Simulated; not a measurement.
# AlGa+ (doublet): SPW92, PBE, r2SCAN, B97M-V, PBE0, B3LYP, wB97M-V, B2PLYP over vertical spin and charge gaps, aug-cc-pVDZ, part 2 of 3

Gaussian basis; aug-cc-pVDZ, all electrons in the functionals, frozen cores in the correlation of double hybrids and RPA. Earlier steps stand in the parts before.

### 14 PBE0, charge 1, doublet

File in.yaml:

```yaml
crystal:
  periodic: [false, false, false]
  atoms:
    - {symbol: Al, position_ang: [0.000000, 0.000000, 0.000000]}
    - {symbol: Ga, position_ang: [0.000000, 0.000000, 3.240300]}
basis:
  gaussian: {orbitals: aug-cc-pVDZ}
total_charge: 1
magnetization: {spin_polarized: true, initial_magnetization: 1}
hamiltonian: {xc: {name: PBE0}}
output: {forces: true, orbitals: {seedname: orbitals}}
```

On the command line:

```sh
$ dft run in.yaml --threads 1 --pin off --events-out ev --progress --plain --max-ram 2393MiB
```

Standard output (excerpt; [...] marks lines left out):

```text
Functional definition: PBE0
  name "PBE0"
  cite "Adamo & Barone, J. Chem. Phys. 110, 6158 (1999) doi:10.1063/1.478522"
  cite "Perdew, Burke & Ernzerhof, Phys. Rev. Lett. 77, 3865 (1996) doi:10.1103/PhysRevLett.77.3865"
  parent pbe
[...]
683 factors; integrals over basis functions are off by at most 7.2e-4 eV
[...]
mean field -58956.31571296 eV, -2166.6046404252 hartree, gradient 3.1e-5 eV, S^2 0.761333; 1 other end points of the search recorded, 0 dependent functions left out
[...]
reference -58956.31574031 eV, -2166.6046414303 hartree; 22, 21 occupied and 41, 42 virtual orbitals, 683 factors
Total energy: -58956.31574031 eV, -2166.6046414303 hartree
Atom 0 at     0.000000     0.000000     0.000000 Å, force     0.000000     0.000000     0.005468 eV/Å
Atom 1 at     0.000000     0.000000     3.240300 Å, force     0.000000     0.000000    -0.005468 eV/Å
Dipole moment:    -0.000000     0.000000    -0.655909 e Å
```

It took 3.5 s on 1 thread of Arm Neoverse V2, shared host.

From the report: ⟨S²⟩ of the determinant 0.761 (pure doublet: 0.75).

### 15 PBE0, charge 0, singlet

File in.yaml:

```yaml
crystal:
  periodic: [false, false, false]
  atoms:
    - {symbol: Al, position_ang: [0.000000, 0.000000, 0.000000]}
    - {symbol: Ga, position_ang: [0.000000, 0.000000, 3.240300]}
basis:
  gaussian: {orbitals: aug-cc-pVDZ}
magnetization: {spin_polarized: true, initial_magnetization: 0}
hamiltonian: {xc: {name: PBE0}}
output: {orbitals: {seedname: orbitals}}
```

Launched as before.

Standard output (excerpt; [...] marks lines left out):

```text
Functional definition: PBE0
  name "PBE0"
  cite "Adamo & Barone, J. Chem. Phys. 110, 6158 (1999) doi:10.1063/1.478522"
  cite "Perdew, Burke & Ernzerhof, Phys. Rev. Lett. 77, 3865 (1996) doi:10.1103/PhysRevLett.77.3865"
  parent pbe
[...]
683 factors; integrals over basis functions are off by at most 7.2e-4 eV
[...]
mean field -58961.94881611 eV, -2166.8116531478 hartree, gradient 8.1e-6 eV, S^2 0.892506; 18 other end points of the search recorded, 0 dependent functions left out
reference -58961.94886431 eV, -2166.8116549191 hartree; 22, 22 occupied and 41, 41 virtual orbitals, 683 factors
Total energy: -58961.94886431 eV, -2166.8116549191 hartree
```

Wall time 23 s (1 thread of Arm Neoverse V2, shared host).

From the report: ⟨S²⟩ of the determinant 0.893 (pure singlet: 0.00). The determinant is far from a pure spin state, so its energy mixes those of several spin states (harmless only where they are near-degenerate, as at dissociation).

From charge 1, doublet: -5.633 eV.

The fields below are evaluated on a grid from the run's orbitals.

Frontier orbitals at PBE0/aug-cc-pVDZ (alpha spin), with the share of their density that lies nearest to each atom:

| orbital | energy (eV) | lies on |
| --- | --- | --- |
| HOMO | -4.13 | Al1 50 %; Ga2 50 % |
| LUMO | -2.34 | Ga2 51 %; Al1 49 % |

ELF in a plane through or near 2 of the atoms.

Values, 10 rows by 14 columns:
```
0.00 0.01 0.03 0.04 0.02 0.01 0.02 0.02 0.01 0.01 0.01 0.02 0.01 0.00
0.01 0.13 0.42 0.46 0.29 0.15 0.13 0.11 0.07 0.11 0.23 0.30 0.14 0.03
0.07 0.45 0.83 0.83 0.63 0.42 0.35 0.27 0.25 0.30 0.51 0.72 0.50 0.14
0.30 0.83 0.97 0.86 0.31 0.41 0.72 0.59 0.37 0.20 0.29 0.68 0.88 0.47
0.52 0.93 0.98 0.23 0.72 0.25 0.85 0.72 0.25 0.62 0.42 0.45 0.94 0.69
0.56 0.94 0.97 0.17 0.62 0.62 0.85 0.73 0.21 0.44 0.69 0.39 0.95 0.73
0.43 0.90 0.98 0.52 0.14 0.13 0.81 0.68 0.32 0.27 0.20 0.56 0.93 0.61
0.17 0.68 0.93 0.91 0.69 0.57 0.55 0.43 0.37 0.27 0.42 0.79 0.75 0.30
0.04 0.33 0.72 0.73 0.53 0.32 0.26 0.20 0.18 0.26 0.47 0.61 0.37 0.09
0.00 0.03 0.14 0.17 0.10 0.05 0.05 0.05 0.02 0.03 0.06 0.08 0.04 0.01
```
The map spans 8.4 Å across and 5.2 Å up, centred on the molecule. Atoms in the plane (x, y in Å): Al1 (-1.6, 0.0), Ga2 (1.6, 0.0).

On the surface of density 0.002 e/bohr³ the electrostatic potential runs from -0.32 V near Al1 to 1.71 V near Ga2.

The spin density lies nearest to Al1 52 % (both signs); Ga2 48 % (both signs).

### 16 PBE0, charge 0, triplet

Edit in.yaml of step 15 so:

```diff
@@ -7,3 +7,3 @@
   gaussian: {orbitals: aug-cc-pVDZ}
-magnetization: {spin_polarized: true, initial_magnetization: 0}
+magnetization: {spin_polarized: true, initial_magnetization: 2}
 hamiltonian: {xc: {name: PBE0}}
```

Same command.

Standard output (excerpt; [...] marks lines left out):

```text
Functional definition: PBE0
  name "PBE0"
  cite "Adamo & Barone, J. Chem. Phys. 110, 6158 (1999) doi:10.1063/1.478522"
  cite "Perdew, Burke & Ernzerhof, Phys. Rev. Lett. 77, 3865 (1996) doi:10.1103/PhysRevLett.77.3865"
  parent pbe
[...]
683 factors; integrals over basis functions are off by at most 7.2e-4 eV
[...]
mean field -58962.00070092 eV, -2166.8135598792 hartree, gradient 2.5e-5 eV, S^2 2.007387; 5 other end points of the search recorded, 0 dependent functions left out
reference -58962.00075382 eV, -2166.8135618233 hartree; 23, 21 occupied and 40, 42 virtual orbitals, 683 factors
Total energy: -58962.00075382 eV, -2166.8135618233 hartree
```

Run time: 6 s. Hardware: 1 thread of Arm Neoverse V2, shared host.

From the report: ⟨S²⟩ of the determinant 2.007 (pure triplet: 2.00).

From charge 1, doublet: -5.685 eV.

### 17 PBE0, charge 1, quartet

Edit in.yaml of step 16 so:

```diff
@@ -7,3 +7,4 @@
   gaussian: {orbitals: aug-cc-pVDZ}
-magnetization: {spin_polarized: true, initial_magnetization: 2}
+total_charge: 1
+magnetization: {spin_polarized: true, initial_magnetization: 3}
 hamiltonian: {xc: {name: PBE0}}
```

The command is unchanged.

Standard output (excerpt; [...] marks lines left out):

```text
Functional definition: PBE0
  name "PBE0"
  cite "Adamo & Barone, J. Chem. Phys. 110, 6158 (1999) doi:10.1063/1.478522"
  cite "Perdew, Burke & Ernzerhof, Phys. Rev. Lett. 77, 3865 (1996) doi:10.1103/PhysRevLett.77.3865"
  parent pbe
[...]
683 factors; integrals over basis functions are off by at most 7.2e-4 eV
[...]
mean field -58952.72544033 eV, -2166.4727003398 hartree, gradient 2.4e-5 eV, S^2 3.755451; 3 other end points of the search recorded, 0 dependent functions left out
reference -58952.72547258 eV, -2166.4727015249 hartree; 23, 20 occupied and 40, 43 virtual orbitals, 683 factors
Total energy: -58952.72547258 eV, -2166.4727015249 hartree
```

Run time: 5.5 s. Hardware: 1 thread of Arm Neoverse V2, shared host.

From the report: ⟨S²⟩ of the determinant 3.755 (pure quartet: 3.75).

From charge 1, doublet: +3.590 eV.

### 18 B3LYP, charge 1, doublet

File in.yaml:

```yaml
crystal:
  periodic: [false, false, false]
  atoms:
    - {symbol: Al, position_ang: [0.000000, 0.000000, 0.000000]}
    - {symbol: Ga, position_ang: [0.000000, 0.000000, 3.240300]}
basis:
  gaussian: {orbitals: aug-cc-pVDZ}
total_charge: 1
magnetization: {spin_polarized: true, initial_magnetization: 1}
hamiltonian: {xc: {name: B3LYP}}
```

Same command.

Standard output (excerpt; [...] marks lines left out):

```text
Functional definition: B3LYP
  name "B3LYP"
  cite "Stephens, Devlin, Chabalowski & Frisch, J. Phys. Chem. 98, 11623 (1994) doi:10.1021/j100096a001"
  cite "Becke, Phys. Rev. A 38, 3098 (1988) doi:10.1103/PhysRevA.38.3098"
  cite "Lee, Yang & Parr, Phys. Rev. B 37, 785 (1988) doi:10.1103/PhysRevB.37.785"
  cite "Vosko, Wilk & Nusair, Can. J. Phys. 58, 1200 (1980) doi:10.1139/p80-159"
[...]
683 factors; integrals over basis functions are off by at most 7.2e-4 eV
[...]
mean field -58968.39680582 eV, -2167.0486123990 hartree, gradient 3.7e-6 eV, S^2 0.756863; 5 other end points of the search recorded, 0 dependent functions left out
reference -58968.39701444 eV, -2167.0486200656 hartree; 22, 21 occupied and 41, 42 virtual orbitals, 683 factors
Total energy: -58968.39701444 eV, -2167.0486200656 hartree
```

It took 7 s on 1 thread of Arm Neoverse V2, shared host.

From the report: ⟨S²⟩ of the determinant 0.757 (pure doublet: 0.75).

### 19 B3LYP, charge 0, singlet

Edit in.yaml of step 18 so:

```diff
@@ -7,4 +7,3 @@
   gaussian: {orbitals: aug-cc-pVDZ}
-total_charge: 1
-magnetization: {spin_polarized: true, initial_magnetization: 1}
+magnetization: {spin_polarized: true, initial_magnetization: 0}
 hamiltonian: {xc: {name: B3LYP}}
```

Same command.

Standard output (excerpt; [...] marks lines left out):

```text
Functional definition: B3LYP
  name "B3LYP"
  cite "Stephens, Devlin, Chabalowski & Frisch, J. Phys. Chem. 98, 11623 (1994) doi:10.1021/j100096a001"
  cite "Becke, Phys. Rev. A 38, 3098 (1988) doi:10.1103/PhysRevA.38.3098"
  cite "Lee, Yang & Parr, Phys. Rev. B 37, 785 (1988) doi:10.1103/PhysRevB.37.785"
  cite "Vosko, Wilk & Nusair, Can. J. Phys. 58, 1200 (1980) doi:10.1139/p80-159"
[...]
683 factors; integrals over basis functions are off by at most 7.2e-4 eV
[...]
mean field -58974.00629030 eV, -2167.2547571514 hartree, gradient 6.3e-6 eV, S^2 0.859270; 21 other end points of the search recorded, 0 dependent functions left out
reference -58974.00653172 eV, -2167.2547660233 hartree; 22, 22 occupied and 41, 41 virtual orbitals, 683 factors
Total energy: -58974.00653172 eV, -2167.2547660233 hartree
```

Run time: 29 s. Hardware: 1 thread of Arm Neoverse V2, shared host.

From the report: ⟨S²⟩ of the determinant 0.859 (pure singlet: 0.00). The determinant is far from a pure spin state, so its energy mixes those of several spin states (harmless only where they are near-degenerate, as at dissociation).

From charge 1, doublet: -5.610 eV.

### 20 B3LYP, charge 0, triplet

Edit in.yaml of step 19 so:

```diff
@@ -7,3 +7,3 @@
   gaussian: {orbitals: aug-cc-pVDZ}
-magnetization: {spin_polarized: true, initial_magnetization: 0}
+magnetization: {spin_polarized: true, initial_magnetization: 2}
 hamiltonian: {xc: {name: B3LYP}}
```

Launched as before.

Standard output (excerpt; [...] marks lines left out):

```text
Functional definition: B3LYP
  name "B3LYP"
  cite "Stephens, Devlin, Chabalowski & Frisch, J. Phys. Chem. 98, 11623 (1994) doi:10.1021/j100096a001"
  cite "Becke, Phys. Rev. A 38, 3098 (1988) doi:10.1103/PhysRevA.38.3098"
  cite "Lee, Yang & Parr, Phys. Rev. B 37, 785 (1988) doi:10.1103/PhysRevB.37.785"
  cite "Vosko, Wilk & Nusair, Can. J. Phys. 58, 1200 (1980) doi:10.1139/p80-159"
[...]
683 factors; integrals over basis functions are off by at most 7.2e-4 eV
[...]
mean field -58974.02341891 eV, -2167.2553866162 hartree, gradient 1.5e-5 eV, S^2 2.004444; 9 other end points of the search recorded, 0 dependent functions left out
reference -58974.02365486 eV, -2167.2553952870 hartree; 23, 21 occupied and 40, 42 virtual orbitals, 683 factors
Total energy: -58974.02365486 eV, -2167.2553952870 hartree
```

Run time: 8.5 s. Hardware: 1 thread of Arm Neoverse V2, shared host.

From the report: ⟨S²⟩ of the determinant 2.004 (pure triplet: 2.00).

From charge 1, doublet: -5.627 eV.

### 21 B3LYP, charge 1, quartet

Edit in.yaml of step 20 so:

```diff
@@ -7,3 +7,4 @@
   gaussian: {orbitals: aug-cc-pVDZ}
-magnetization: {spin_polarized: true, initial_magnetization: 2}
+total_charge: 1
+magnetization: {spin_polarized: true, initial_magnetization: 3}
 hamiltonian: {xc: {name: B3LYP}}
```

Same command.

Standard output (excerpt; [...] marks lines left out):

```text
Functional definition: B3LYP
  name "B3LYP"
  cite "Stephens, Devlin, Chabalowski & Frisch, J. Phys. Chem. 98, 11623 (1994) doi:10.1021/j100096a001"
  cite "Becke, Phys. Rev. A 38, 3098 (1988) doi:10.1103/PhysRevA.38.3098"
  cite "Lee, Yang & Parr, Phys. Rev. B 37, 785 (1988) doi:10.1103/PhysRevB.37.785"
  cite "Vosko, Wilk & Nusair, Can. J. Phys. 58, 1200 (1980) doi:10.1139/p80-159"
[...]
683 factors; integrals over basis functions are off by at most 7.2e-4 eV
[...]
mean field -58964.49792517 eV, -2166.9053311777 hartree, gradient 3.3e-5 eV, S^2 3.753514; 5 other end points of the search recorded, 0 dependent functions left out
reference -58964.49813618 eV, -2166.9053389322 hartree; 23, 20 occupied and 40, 43 virtual orbitals, 683 factors
Total energy: -58964.49813618 eV, -2166.9053389322 hartree
```

It took 4.9 s on 1 thread of Arm Neoverse V2, shared host.

From the report: ⟨S²⟩ of the determinant 3.754 (pure quartet: 3.75).

From charge 1, doublet: +3.899 eV.

### 22 wB97M-V, charge 1, doublet

Edit in.yaml of step 21 so:

```diff
@@ -8,3 +8,4 @@
 total_charge: 1
-magnetization: {spin_polarized: true, initial_magnetization: 3}
-hamiltonian: {xc: {name: B3LYP}}
+magnetization: {spin_polarized: true, initial_magnetization: 1}
+hamiltonian: {xc: {name: wB97M-V}}
+output: {forces: true, orbitals: {seedname: orbitals}}
```

Launched as before.

Standard output:

```text
Functional definition: wB97M-V
  name "wB97M-V"
  cite "Mardirossian & Head-Gordon, J. Chem. Phys. 144, 214110 (2016) doi:10.1063/1.4952647"
  cite "Becke, J. Chem. Phys. 107, 8554 (1997) doi:10.1063/1.475007"
  cite "Vydrov & Van Voorhis, J. Chem. Phys. 133, 244103 (2010) doi:10.1063/1.3521275"
  # Of w^i u^j: cxij and so on, Table III.
  parameter omega = 0.3/bohr
  parameter cx = 0.15
  parameter cx01 = 1.007
  parameter cx10 = 0.259
  parameter css00 = 0.443
  parameter css04 = -1.437
  parameter css10 = -4.535
  parameter css20 = -3.390
  parameter css43 = 4.278
  parameter cos00 = 1.000
  parameter cos10 = 1.358
  parameter cos20 = 2.924
  parameter cos21 = -8.812
  parameter cos60 = -1.390
  parameter cos61 = 9.142
  parameter b = 6.0
  parameter c = 0.01
  gx(w, u) = 1 - cx + cx01*u + cx10*w
  gss(w, u) = css00 + css04*u^4 + css10*w + css20*w^2 + css43*w^4*u^3
  gos(w, u) = cos00 + cos10*w + (cos20 + cos21*u)*w^2 + (cos60 + cos61*u)*w^6
  exchange = spin_sum(e_x_unif_sr(omega)*gx(b97_w, b97_u_x)) + cx*exact_x_sr(omega) + exact_x_lr(omega)
  correlation = spin_sum(e_c_pw_mod_same_spin*gss(b97_w, b97_u_same))
      + integral(e_c_pw_mod_opposite_spin*gos(b97_w_opposite, b97_u_opposite)) + vv10(b, c)
683 factors; integrals over basis functions are off by at most 7.2e-4 eV
262 factors; integrals over basis functions are off by at most 3.5e-5 eV
mean field evaluation 1: about -58963.2095 eV, gradient 3.0e0 eV
mean field evaluation 2: about -58963.3164 eV, gradient 8.4e-1 eV
mean field evaluation 4: about -58963.3242 eV, gradient 2.6e-1 eV
mean field evaluation 8: about -58963.3262 eV, gradient 1.3e-2 eV
mean field evaluation 16: about -58963.3262 eV, gradient 4.1e-5 eV
mean field -58963.32621699 eV, -2166.8622716965 hartree, gradient 3.9e-5 eV, S^2 0.757478; 1 other end points of the search recorded, 0 dependent functions left out
the calculation of the forces begins
reference -58963.32625343 eV, -2166.8622730354 hartree; 22, 21 occupied and 41, 42 virtual orbitals, 683 factors
Total energy: -58963.32625343 eV, -2166.8622730354 hartree
Atom 0 at     0.000000     0.000000     0.000000 Å, force     0.000000    -0.000000    -0.002300 eV/Å
Atom 1 at     0.000000     0.000000     3.240300 Å, force    -0.000000    -0.000000     0.002300 eV/Å
Dipole moment:    -0.000000     0.000000    -0.775919 e Å
```

Wall time 15 s (1 thread of Arm Neoverse V2, shared host); peak memory 0.27 GiB.

From the report: ⟨S²⟩ of the determinant 0.757 (pure doublet: 0.75).

### 23 wB97M-V, charge 0, singlet

File in.yaml:

```yaml
crystal:
  periodic: [false, false, false]
  atoms:
    - {symbol: Al, position_ang: [0.000000, 0.000000, 0.000000]}
    - {symbol: Ga, position_ang: [0.000000, 0.000000, 3.240300]}
basis:
  gaussian: {orbitals: aug-cc-pVDZ}
magnetization: {spin_polarized: true, initial_magnetization: 0}
hamiltonian: {xc: {name: wB97M-V}}
output: {orbitals: {seedname: orbitals}}
```

Launched as before.

Standard output (excerpt; [...] marks lines left out):

```text
Functional definition: wB97M-V
  name "wB97M-V"
  cite "Mardirossian & Head-Gordon, J. Chem. Phys. 144, 214110 (2016) doi:10.1063/1.4952647"
  cite "Becke, J. Chem. Phys. 107, 8554 (1997) doi:10.1063/1.475007"
  cite "Vydrov & Van Voorhis, J. Chem. Phys. 133, 244103 (2010) doi:10.1063/1.3521275"
  # Of w^i u^j: cxij and so on, Table III.
[...]
  gx(w, u) = 1 - cx + cx01*u + cx10*w
[...]
683 factors; integrals over basis functions are off by at most 7.2e-4 eV
262 factors; integrals over basis functions are off by at most 3.5e-5 eV
[...]
mean field -58968.65499888 eV, -2167.0581008190 hartree, gradient 7.3e-6 eV, S^2 0.586080; 9 other end points of the search recorded, 0 dependent functions left out
reference -58968.65507098 eV, -2167.0581034686 hartree; 22, 22 occupied and 41, 41 virtual orbitals, 683 factors
Total energy: -58968.65507098 eV, -2167.0581034686 hartree
```

It took 55 s on 1 thread of Arm Neoverse V2, shared host; peak memory 0.28 GiB.

From the report: ⟨S²⟩ of the determinant 0.586 (pure singlet: 0.00). The determinant is far from a pure spin state, so its energy mixes those of several spin states (harmless only where they are near-degenerate, as at dissociation).

From charge 1, doublet: -5.329 eV.

(Part 2 of 3 ends here.)
